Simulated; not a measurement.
# F3H2InS: a spread of methods and bases

How do the results and run time of F3H2InS respond when the settings are drawn wide?

Computed with an electronic-structure code, Gaussian basis. Level: the settings change from run to run.

### 1 The molecule

The geometry comes from an earlier relaxation with PBE0-D4 in a triple-zeta def2 set; it is a stationary point, not always the lowest conformer. In takes a core potential in def2 sets; no spin-orbit term is included.

SMILES `[F][In-]([F])([F])[SH2+]`, 7 atoms, charge 0, spin multiplicity 1.

Atoms are counted from 1 here; the program's logs count them from 0.

Bond lengths: F1–In2 1.933 Å, In2–F3 1.946 Å, In2–F4 1.946 Å, In2–S5 2.676 Å, S5–H6 1.347 Å, S5–H7 1.347 Å. Angles: F1–In2–F3 119.1°, F1–In2–F4 119.2°, F1–In2–S5 107.7°, F3–In2–F4 116.8°, F3–In2–S5 92.0°, F4–In2–S5 92.2°, In2–S5–H6 88.9°, In2–S5–H7 89.0°, H6–S5–H7 93.1°.

### 2 PBEsol/def2-SVP

Set apart from the defaults: D4 dispersion, high accuracy.

The input, in.yaml:

```yaml
crystal:
  periodic: [false, false, false]
  atoms:
    - {symbol: F, position_ang: [1.283224, -1.699945, 1.638177]}
    - {symbol: In, position_ang: [0.094480, -1.048966, 0.259978]}
    - {symbol: F, position_ang: [-1.805489, -0.884044, 0.648785]}
    - {symbol: F, position_ang: [0.591996, -1.277599, -1.607484]}
    - {symbol: S, position_ang: [0.390070, 1.607414, 0.120012]}
    - {symbol: H, position_ang: [-0.951673, 1.729828, 0.116368]}
    - {symbol: H, position_ang: [0.458590, 1.505312, -1.221633]}
basis:
  gaussian: {orbitals: def2-SVP}
hamiltonian: {xc: {name: PBEsol}, dispersion: d4}
accuracy: high
output: {forces: true}
```

Run with:

```
$ dft run in.yaml --threads 4 --pin off --events-out ev --progress --plain --max-ram 10444MiB
```

Output:

```text
Functional definition: PBEsol
  name "PBEsol"
  cite "Perdew et al., Phys. Rev. Lett. 100, 136406 (2008) doi:10.1103/PhysRevLett.100.136406"
  cite "Perdew, Burke & Ernzerhof, Phys. Rev. Lett. 77, 3865 (1996) doi:10.1103/PhysRevLett.77.3865"
  parent pbesol
  exchange = pbesol_x
  correlation = pbesol_c
2101 factors; integrals over basis functions are off by at most 2.6e-8 eV
mean field evaluation 1: about -24118.0031 eV, gradient 6.5e1 eV
mean field evaluation 2: about -24063.2019 eV, gradient 1.9e2 eV
mean field evaluation 4: about -24124.9972 eV, gradient 8.4e0 eV
mean field evaluation 8: about -24125.1445 eV, gradient 8.4e-1 eV
mean field evaluation 16: about -24125.1458 eV, gradient 2.8e-5 eV
mean field -24125.14584800 eV, -886.5827573028 hartree, gradient 3.0e-8 eV, S^2 0.000000; 0 other end points of the search recorded, 0 dependent functions left out
the calculation of the forces begins
reference -24125.14585278 eV, -886.5827574786 hartree; 33, 33 occupied and 63, 63 virtual orbitals, 2101 factors
Total energy: -24125.19516212 eV, -886.5845695633 hartree
Atom 0 at     1.283224    -1.699945     1.638177 Å, force     0.343751    -0.175888     0.396042 eV/Å
Atom 1 at     0.094480    -1.048966     0.259978 Å, force    -0.012526     0.007792    -0.013081 eV/Å
Atom 2 at    -1.805489    -0.884044     0.648785 Å, force    -0.469011     0.080080     0.072139 eV/Å
Atom 3 at     0.591996    -1.277599    -1.607484 Å, force     0.106252    -0.014728    -0.469991 eV/Å
Atom 4 at     0.390070     1.607414     0.120012 Å, force     0.573992     0.243750     0.563047 eV/Å
Atom 5 at    -0.951673     1.729828     0.116368 Å, force    -0.556322    -0.026014    -0.003721 eV/Å
Atom 6 at     0.458590     1.505312    -1.221633 Å, force     0.013864    -0.114992    -0.544435 eV/Å
Dipole moment:    -0.052850     0.941767    -0.217318 e Å
```

Wall time 3.4 s (4 threads of Arm Neoverse V1, shared host); peak memory 0.26 GiB.

Largest force 0.840 eV/Å, dipole 4.65 D.

### 3 HSE06/def2-TZVPD

Set apart from the defaults: multiplicity 3, restricted open-shell orbitals, D3(BJ) with three-body dispersion, relativity set to none, high accuracy.

Changes to in.yaml since step 2:

```diff
@@ -11,4 +11,5 @@
 basis:
-  gaussian: {orbitals: def2-SVP}
-hamiltonian: {xc: {name: PBEsol}, dispersion: d4}
+  gaussian: {orbitals: def2-TZVPD}
+magnetization: {spin_polarized: false, initial_magnetization: 2}
+hamiltonian: {xc: {name: HSE06}, dispersion: d3bjatm, pseudopotentials: {relativity: none}}
 accuracy: high
```

Same command.

Output:

```text
Functional definition: HSE06
  name "HSE06"
  cite "Heyd, Scuseria & Ernzerhof, J. Chem. Phys. 118, 8207 (2003) doi:10.1063/1.1564060"
  cite "Krukau, Vydrov, Izmaylov & Scuseria, J. Chem. Phys. 125, 224106 (2006) doi:10.1063/1.2404663"
  cite "Heyd & Scuseria, J. Chem. Phys. 120, 7274 (2004) doi:10.1063/1.1668634"
  cite "Ernzerhof & Perdew, J. Chem. Phys. 109, 3313 (1998) doi:10.1063/1.476928"
  cite "Perdew, Burke & Ernzerhof, Phys. Rev. Lett. 77, 3865 (1996) doi:10.1103/PhysRevLett.77.3865"
  parent pbe
  parameter a = 0.25
  parameter omega = 0.11/bohr
  # The whole range is PBE's own exchange, as in plane waves. The composition of these papers is wPBEh.
  exchange = pbe_x - a*pbe_x_sr(omega) + a*exact_x_sr(omega)
  correlation = pbe_c
4017 factors; integrals over basis functions are off by at most 5.6e-9 eV
176 factors; integrals over basis functions are off by at most 1.7e-9 eV
mean field evaluation 1: about -24170.5471 eV, gradient 7.4e1 eV
mean field evaluation 2: about -24170.6686 eV, gradient 7.4e1 eV
mean field evaluation 4: about -24171.8072 eV, gradient 6.7e1 eV
mean field evaluation 8: about -24176.9413 eV, gradient 3.9e1 eV
mean field evaluation 16: about -24181.2167 eV, gradient 2.0e0 eV
mean field evaluation 32: about -24181.2340 eV, gradient 1.5e-5 eV
mean field evaluation 64: about -24181.2257 eV, gradient 5.4e-1 eV
mean field evaluation 96: about -24181.1321 eV, gradient 9.9e-1 eV
mean field evaluation 128: about -24181.2130 eV, gradient 2.7e-1 eV
mean field evaluation 160: about -24136.2433 eV, gradient 5.5e1 eV
mean field evaluation 192: about -24181.0999 eV, gradient 1.5e0 eV
mean field -24181.23399449 eV, -888.6439586685 hartree, gradient 2.3e-8 eV, S^2 2.000000; 12 other end points of the search recorded, 0 dependent functions left out
the calculation of the forces begins
reference -24181.23400116 eV, -888.6439589135 hartree; 34, 32 occupied and 206, 208 virtual orbitals, 4017 factors
Total energy: -24181.33898427 eV, -888.6478169715 hartree
Atom 0 at     1.283224    -1.699945     1.638177 Å, force     1.522792    -0.880158     1.858530 eV/Å
Atom 1 at     0.094480    -1.048966     0.259978 Å, force     0.046809    -0.723422     0.197958 eV/Å
Atom 2 at    -1.805489    -0.884044     0.648785 Å, force    -2.171147     0.399568     0.439617 eV/Å
Atom 3 at     0.591996    -1.277599    -1.607484 Å, force     0.581752    -0.053654    -2.312302 eV/Å
Atom 4 at     0.390070     1.607414     0.120012 Å, force     0.099724     1.306246    -0.127524 eV/Å
Atom 5 at    -0.951673     1.729828     0.116368 Å, force    -0.083507    -0.016541     0.003244 eV/Å
Atom 6 at     0.458590     1.505312    -1.221633 Å, force     0.003577    -0.032039    -0.059523 eV/Å
Dipole moment:     0.055646     1.328367    -0.249567 e Å
```

It took 2.9 min on 4 threads of Arm Neoverse V1, shared host; peak memory 2.2 GiB.

Largest force 2.559 eV/Å, dipole 6.50 D.

### 4 r2SCAN/def2-TZVPP

Changes to in.yaml since step 3:

```diff
@@ -11,6 +11,4 @@
 basis:
-  gaussian: {orbitals: def2-TZVPD}
-magnetization: {spin_polarized: false, initial_magnetization: 2}
-hamiltonian: {xc: {name: HSE06}, dispersion: d3bjatm, pseudopotentials: {relativity: none}}
-accuracy: high
+  gaussian: {orbitals: def2-TZVPP}
+hamiltonian: {xc: {name: r2SCAN}}
 output: {forces: true}
```

The command is unchanged.

Output:

```text
Functional definition: r2SCAN
  name "r2SCAN"
  cite "Furness, Kaplan, Ning, Perdew & Sun, J. Phys. Chem. Lett. 11, 8208 (2020) doi:10.1021/acs.jpclett.0c02405"
  cite "Furness, Kaplan, Ning, Perdew & Sun, J. Phys. Chem. Lett. 11, 9248 (2020) doi:10.1021/acs.jpclett.0c03077"
  parent r2scan
  parameter k0 = 0.174
  parameter k1 = 0.065
  parameter a1 = 4.9479
  exchange = r2scan_x(k0 = k0, k1 = k1, a1 = a1)
  correlation = r2scan_c
1258 factors; their error is unknown
mean field evaluation 1: about -24188.8152 eV, gradient 7.5e1 eV
mean field evaluation 2: about -24139.1101 eV, gradient 1.9e2 eV
mean field evaluation 4: about -24197.3358 eV, gradient 6.1e0 eV
mean field evaluation 8: about -24197.4066 eV, gradient 3.3e-1 eV
mean field evaluation 16: about -24197.3974 eV, gradient 3.6e-4 eV
mean field -24197.39739190 eV, -889.2379525673 hartree, gradient 2.9e-5 eV, S^2 0.000000; 0 other end points of the search recorded, 0 dependent functions left out
the calculation of the forces begins
reference -24197.39741751 eV, -889.2379535085 hartree; 33, 33 occupied and 180, 180 virtual orbitals, 1258 factors
Total energy: -24197.39741751 eV, -889.2379535085 hartree
Atom 0 at     1.283224    -1.699945     1.638177 Å, force     0.070022    -0.037155     0.081392 eV/Å
Atom 1 at     0.094480    -1.048966     0.259978 Å, force    -0.000186     0.014316    -0.002457 eV/Å
Atom 2 at    -1.805489    -0.884044     0.648785 Å, force    -0.107940     0.009969     0.021816 eV/Å
Atom 3 at     0.591996    -1.277599    -1.607484 Å, force     0.027918    -0.010923    -0.106426 eV/Å
Atom 4 at     0.390070     1.607414     0.120012 Å, force     0.038213     0.053257     0.030672 eV/Å
Atom 5 at    -0.951673     1.729828     0.116368 Å, force    -0.007104    -0.015662    -0.018970 eV/Å
Atom 6 at     0.458590     1.505312    -1.221633 Å, force    -0.020924    -0.013802    -0.006028 eV/Å
Dipole moment:    -0.011666     0.966119    -0.178009 e Å
```

Run time: 4.7 s. Hardware: 4 threads of Arm Neoverse V1, shared host; peak memory 0.3 GiB.

Largest force 0.114 eV/Å, dipole 4.72 D.

### 5 wB97/def2-TZVPD

Options: coordinates scaled by 1.25, the search for lower states set to full.

The input, in.yaml:

```yaml
crystal:
  periodic: [false, false, false]
  atoms:
    - {symbol: F, position_ang: [1.604030, -2.124931, 2.047721]}
    - {symbol: In, position_ang: [0.118101, -1.311207, 0.324973]}
    - {symbol: F, position_ang: [-2.256862, -1.105055, 0.810981]}
    - {symbol: F, position_ang: [0.739995, -1.596999, -2.009355]}
    - {symbol: S, position_ang: [0.487588, 2.009268, 0.150015]}
    - {symbol: H, position_ang: [-1.189591, 2.162285, 0.145460]}
    - {symbol: H, position_ang: [0.573238, 1.881640, -1.527042]}
basis:
  gaussian: {orbitals: def2-TZVPD}
hamiltonian: {xc: {name: wB97}}
scf: {lower_state_search: full}
output: {forces: true}
```

Launched as before.

Output:

```text
Functional definition: wB97
  name "wB97"
  cite "Chai & Head-Gordon, J. Chem. Phys. 128, 084106 (2008) doi:10.1063/1.2834918"
  cite "Becke, J. Chem. Phys. 107, 8554 (1997) doi:10.1063/1.475007"
  parameter omega = 0.4/bohr
  parameter cx1 = 1.13116
  parameter cx2 = -2.74915
  parameter cx3 = 12.0900
  parameter cx4 = -5.71642
  parameter css1 = -2.55352
  parameter css2 = 11.8926
  parameter css3 = -26.9452
  parameter css4 = 17.0927
  parameter cos1 = 3.99051
  parameter cos2 = -17.0066
  parameter cos3 = 1.07292
  parameter cos4 = 8.88211
  # The coefficients of nought are those of the uniform gas.
  exchange = spin_sum(e_x_unif_sr(omega)*poly(b97_u_x, 1, cx1, cx2, cx3, cx4)) + exact_x_lr(omega)
  correlation = spin_sum(e_c_pw_same_spin*poly(b97_u_same, 1, css1, css2, css3, css4))
      + integral(e_c_pw_opposite_spin*poly(b97_u_opposite, 1, cos1, cos2, cos3, cos4))
1417 factors; their error is unknown
520 factors; integrals over basis functions are off by at most 4.1e-5 eV
mean field evaluation 1: about -24179.3589 eV, gradient 7.9e1 eV
mean field evaluation 2: about -24149.0452 eV, gradient 1.7e2 eV
mean field evaluation 4: about -24192.6515 eV, gradient 7.0e0 eV
mean field evaluation 8: about -24192.7582 eV, gradient 3.7e-1 eV
mean field evaluation 16: about -24192.7508 eV, gradient 1.4e-3 eV
mean field evaluation 32: about -24176.6527 eV, gradient 5.9e1 eV
mean field -24192.75077519 eV, -889.0671925529 hartree, gradient 8.9e-5 eV, S^2 0.000000; 1 other end points of the search recorded, 0 dependent functions left out
the calculation of the forces begins
reference -24192.75075362 eV, -889.0671917600 hartree; 33, 33 occupied and 207, 207 virtual orbitals, 1417 factors
Total energy: -24192.75075362 eV, -889.0671917600 hartree
Atom 0 at     1.604030    -2.124931     2.047721 Å, force    -2.421205     1.376316    -2.816381 eV/Å
Atom 1 at     0.118101    -1.311207     0.324973 Å, force    -0.248588    -0.477011    -0.175757 eV/Å
Atom 2 at    -2.256862    -1.105055     0.810981 Å, force     3.764093    -0.249309    -0.765943 eV/Å
Atom 3 at     0.739995    -1.596999    -2.009355 Å, force    -0.968731     0.527042     3.690193 eV/Å
Atom 4 at     0.487588     2.009268     0.150015 Å, force    -4.135570    -1.018258    -4.185924 eV/Å
Atom 5 at    -1.189591     2.162285     0.145460 Å, force     4.308761    -0.446464    -0.059275 eV/Å
Atom 6 at     0.573238     1.881640    -1.527042 Å, force    -0.298759     0.287683     4.313087 eV/Å
Dipole moment:    -0.004324     1.107004    -0.194667 e Å
```

It took 12 s on 4 threads of Arm Neoverse V1, shared host; peak memory 0.67 GiB.

Largest force 5.972 eV/Å, dipole 5.40 D.

(Continued in part 2 of 2.)
